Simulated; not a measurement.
# BN: a line through a two-coordinate scan, part 2 of 2

Aim: follow the energy of BN (P4_2/mnm, No. 136; 8 atoms in the cell) along one coordinate, engineering shear strain xz, with the other held at normal strain along z = −5.50 %.

DFT PBE, scalar-relativistic, plane waves, PAW. Earlier steps stand in the parts before.

### Step 6. The run at (−7.0 %, −5.50 %)

Contents of input.yaml:

```yaml
crystal:
  lattice:
    - [4.4226829661, 0.0, -0.1547939038]
    - [0.0, 4.4226829661, 0.0]
    - [-0.0892217728, 0.0, 2.4089878662]
  atoms:
    - { symbol: B, position: [0.1742811368, 0.8257188632, 0.5] }
    - { symbol: B, position: [0.3257188632, 0.3257188632, 0.0] }
    - { symbol: B, position: [0.6742811368, 0.6742811368, 0.0] }
    - { symbol: B, position: [0.8257188632, 0.1742811368, 0.5] }
    - { symbol: "N", position: [0.8126115048, 0.8126115048, 0.5] }
    - { symbol: "N", position: [0.3126115048, 0.6873884952, 0.0] }
    - { symbol: "N", position: [0.6873884952, 0.3126115048, 0.0] }
    - { symbol: "N", position: [0.1873884952, 0.1873884952, 0.5] }
basis:
  ecutwfc: 520.0
kpoints:
  mp_grid: { grid: [6, 6, 10] }
hamiltonian:
  xc: pbe
  pseudopotentials: { kind: paw, paw: { folder: soft_1 } }
scf:
  occupations: { method: gaussian, width: 0.05 }
output:
  forces: true
  stress: true
  eigenvalues: true
```

Command:

```bash
> dft run input.yaml --threads 2 --pin off --max-ram 4096MiB --backend cpu --events-out ev --progress --plain --runs-dir out
```

What it wrote, cut to the lines that bear on the results:

```text
Warning: RAYON_NUM_THREADS=2 ignored (pool sized by the plan → 2); use --threads N
[...]
Pseudopotentials: kind: paw
Pseudopotential: B, paw, valence charge 3, recommended cutoff 420 eV (normal), <dir>
Pseudopotential: N, paw, valence charge 5, recommended cutoff 420 eV (normal), <dir>
Functional definition: PBE
[...]
Crystal: 8 atoms, lattice volume = 47.059 Å³
Basis set: ecut = 520 eV, 1283 PW (Γ), exchange–correlation on 72×72×36 points (8 copies of the dense FFT grid, shifted against one another)
Bands: 24, of which v1, the nominal top of the filled ones, is band 16 counted from 1 (15 counted from 0)
Symmetry: 4 space group operations
Space group: P21/c (ITA 14), of the structure as read, at distance tolerance 3.6e-5 Å
k-points: 128 of 360
[...]
SCF iter   1: F=—  HF=-2170.955386 eV  |F-HF|=—  |Δ(HF+E_count)|=         —  Δρ=1.60e-1  dr2=1.00e1  ethr=3.10e-3  ⟨swp⟩=6.2  Hψ=14442  notcnv=0  defer=1
[...]
SCF converged after 7 iterations
Free energy (F): -2167.502715 eV
[...]
E sigma→0 (E₀):  -2167.502715 eV
Fermi energy:    13.649167 eV
[...]
--- Forces (eV/Å), atoms counted from 1 ---
  atom   1  B     -0.28481334     0.31930738    -0.61973131
  atom   2  B      0.28481334     0.31930738     0.61973131
  atom   3  B     -0.28481334    -0.31930738    -0.61973131
  atom   4  B      0.28481334    -0.31930738     0.61973131
  atom   5  N      0.43853757     0.51790193     0.82326155
  atom   6  N      0.43853757    -0.51790193     0.82326155
  atom   7  N     -0.43853757     0.51790193    -0.82326155
  atom   8  N     -0.43853757    -0.51790193    -0.82326155
[...]
--- Stress (GPa, compression-positive) ---
        7.904635       0.000000      27.176722
        0.000000       6.707322       0.000000
       27.176723       0.000000      65.790761
  P = ⅓ Tr σ = 26.8009 GPa (268.009 kbar)
--- Band table (eV; the first three rows and the last of 128) ---
[... band rows left out ...]
[...]
```

It took 11 s on 2 threads of Arm Neoverse N1, shared host; peak memory 0.41 GiB.

That is 102 meV/atom from the zero.

### Step 7. The run at (−3.5 %, −5.50 %)

input.yaml: that of step 6 with these lines changed.

```diff
@@ -2,5 +2,5 @@
   lattice:
-    - [4.4226829661, 0.0, -0.1547939038]
+    - [4.4226829661, 0.0, -0.0773969519]
     - [0.0, 4.4226829661, 0.0]
-    - [-0.0892217728, 0.0, 2.4089878662]
+    - [-0.0446108864, 0.0, 2.4089878662]
   atoms:
```

Command:

```bash
> dft run input.yaml --threads 2 --pin off --max-ram 4096MiB --backend cpu --events-out ev --progress --plain --runs-dir out
```

What it wrote, cut to the lines that bear on the results:

```text
Warning: RAYON_NUM_THREADS=2 ignored (pool sized by the plan → 2); use --threads N
[...]
[... 4 set-up lines as earlier in the session ...]
[...]
Crystal: 8 atoms, lattice volume = 47.105 Å³
Basis set: ecut = 520 eV, 1277 PW (Γ), exchange–correlation on 72×72×36 points (8 copies of the dense FFT grid, shifted against one another)
Bands: 24, of which v1, the nominal top of the filled ones, is band 16 counted from 1 (15 counted from 0)
[... 2 set-up lines as earlier in the session ...]
k-points: 128 of 360
[...]
SCF iter   1: F=—  HF=-2171.140375 eV  |F-HF|=—  |Δ(HF+E_count)|=         —  Δρ=1.59e-1  dr2=9.93e0  ethr=3.10e-3  ⟨swp⟩=6.2  Hψ=14427  notcnv=0  defer=5
[...]
SCF converged after 7 iterations
Free energy (F): -2167.729136 eV
[...]
E sigma→0 (E₀):  -2167.729136 eV
Fermi energy:    13.587166 eV
[...]
--- Forces (eV/Å), atoms counted from 1 ---
  atom   1  B     -0.24151122     0.25002174    -0.30773008
  atom   2  B      0.24151122     0.25002174     0.30773008
  atom   3  B     -0.24151122    -0.25002174    -0.30773008
  atom   4  B      0.24151122    -0.25002174     0.30773008
  atom   5  N      0.39517221     0.41482953     0.40948812
  atom   6  N      0.39517221    -0.41482953     0.40948812
  atom   7  N     -0.39517221     0.41482953    -0.40948812
  atom   8  N     -0.39517221    -0.41482953    -0.40948812
[...]
--- Stress (GPa, compression-positive) ---
        6.337264      -0.000000      13.609478
       -0.000000       6.039362      -0.000000
       13.609478      -0.000000      64.621977
  P = ⅓ Tr σ = 25.6662 GPa (256.662 kbar)
--- Band table (eV; the first three rows and the last of 128) ---
[... band rows left out ...]
[...]
```

It took 11 s on 2 threads of Arm Neoverse N1, shared host; peak memory 0.41 GiB.

That is 74 meV/atom from the zero.

### Step 8. The run at (0.0 %, −5.50 %)

input.yaml: that of step 7 with these lines changed.

```diff
@@ -2,5 +2,5 @@
   lattice:
-    - [4.4226829661, 0.0, -0.0773969519]
+    - [4.4226829661, 0.0, 0.0]
     - [0.0, 4.4226829661, 0.0]
-    - [-0.0446108864, 0.0, 2.4089878662]
+    - [0.0, 0.0, 2.4089878662]
   atoms:
```

Command:

```bash
> dft run input.yaml --threads 2 --pin off --max-ram 4096MiB --backend cpu --events-out ev --progress --plain --runs-dir out
```

What it wrote, cut to the lines that bear on the results:

```text
Warning: RAYON_NUM_THREADS=2 ignored (pool sized by the plan → 2); use --threads N
[...]
[... 4 set-up lines as earlier in the session ...]
[...]
Crystal: 8 atoms, lattice volume = 47.120 Å³
Basis set: ecut = 520 eV, 1293 PW (Γ), exchange–correlation on 72×72×36 points (8 copies of the dense FFT grid, shifted against one another)
Bands: 24, of which v1, the nominal top of the filled ones, is band 16 counted from 1 (15 counted from 0)
Symmetry: 16 space group operations
Space group: P42/mnm (ITA 136), of the structure as read, at distance tolerance 3.6e-5 Å
k-points: 60 of 360
[...]
SCF iter   1: F=—  HF=-2171.202185 eV  |F-HF|=—  |Δ(HF+E_count)|=         —  Δρ=1.59e-1  dr2=9.90e0  ethr=3.10e-3  ⟨swp⟩=6.0  Hψ=6669  notcnv=0  defer=1
[...]
SCF converged after 7 iterations
Free energy (F): -2167.804598 eV
[...]
E sigma→0 (E₀):  -2167.804598 eV
Fermi energy:    13.565838 eV
[...]
--- Forces (eV/Å), atoms counted from 1 ---
  atom   1  B     -0.22697249     0.22697249     0.00000000
  atom   2  B      0.22697249     0.22697249     0.00000000
  atom   3  B     -0.22697249    -0.22697249     0.00000000
  atom   4  B      0.22697249    -0.22697249     0.00000000
  atom   5  N      0.38058400     0.38058400     0.00000000
  atom   6  N      0.38058400    -0.38058400     0.00000000
  atom   7  N     -0.38058400     0.38058400     0.00000000
  atom   8  N     -0.38058400    -0.38058400     0.00000000
[...]
--- Stress (GPa, compression-positive) ---
        5.817268       0.000000       0.000000
        0.000000       5.817268       0.000000
        0.000000       0.000000      64.230755
  P = ⅓ Tr σ = 25.2884 GPa (252.884 kbar)
--- Band table (eV; the first three rows and the last of 60) ---
[... band rows left out ...]
[...]
```

Run time: 5.5 s. Hardware: 2 threads of Arm Neoverse N1, shared host; peak memory 0.35 GiB.

Energy on the map's scale: 65 meV/atom.

### Step 9. What came out

The summary covers parts 1 to 2.

```
engineering shear strain xz (%)  step  energy (meV/atom)  slope (meV/atom per %)  pressure (GPa)  band gap on the k-mesh (eV)  largest force on an atom (eV/Å)
                          −14.0     3                216                   −21.6            31.4                         4.51                             2.02
                          −10.5     4                150                   −16.2            28.7                         4.63                             1.51
                           −7.0     6                102                   −10.8            26.8                         4.70                             1.07
                           −3.5     7                 74                    −5.4            25.7                         4.75                             0.70
                            0.0     8                 65                     0.0            25.3                         4.77                             0.54
                            3.5     –                 74                     5.4            25.7                         4.75                             0.70
                            7.0     –                102                    10.8            26.8                         4.70                             1.07
                           10.5     –                150                    16.2            28.7                         4.63                             1.51
                           14.0     –                216                    21.6            31.4                         4.51                             2.02
```

Energies count from the relaxed crystal. Rows without a step come from runs not printed here or follow by symmetry. Slopes come from the forces (and the stress, where the cell changes), not from differences of energies.

```tsv
run	outcome
step 5, run with mp_grid.grid [9, 9, 15], ecutwfc left out (against step 4)	+1.5 meV/atom; the gap on the mesh goes from 4.63 to 4.66 eV
```

In words: Of the points computed the energy is lowest at 0.0 %, 65 meV/atom from the zero. Energies and slopes round the minimum, fitted together, put the minimum at 0.00 %, with a curvature of about 1.5 meV/atom per %². Divided by the reference volume, that is a stiffness of about 400 GPa for this pattern of strain, with the ions clamped. The highest point computed, at −14.0 %, lies 151 meV/atom above the lowest. This is one cut through a surface in two coordinates; the map's lowest point lies off it.

These are semilocal Kohn-Sham gaps, which aren't the measured quantity. Such gaps usually fall short of the measured ones.
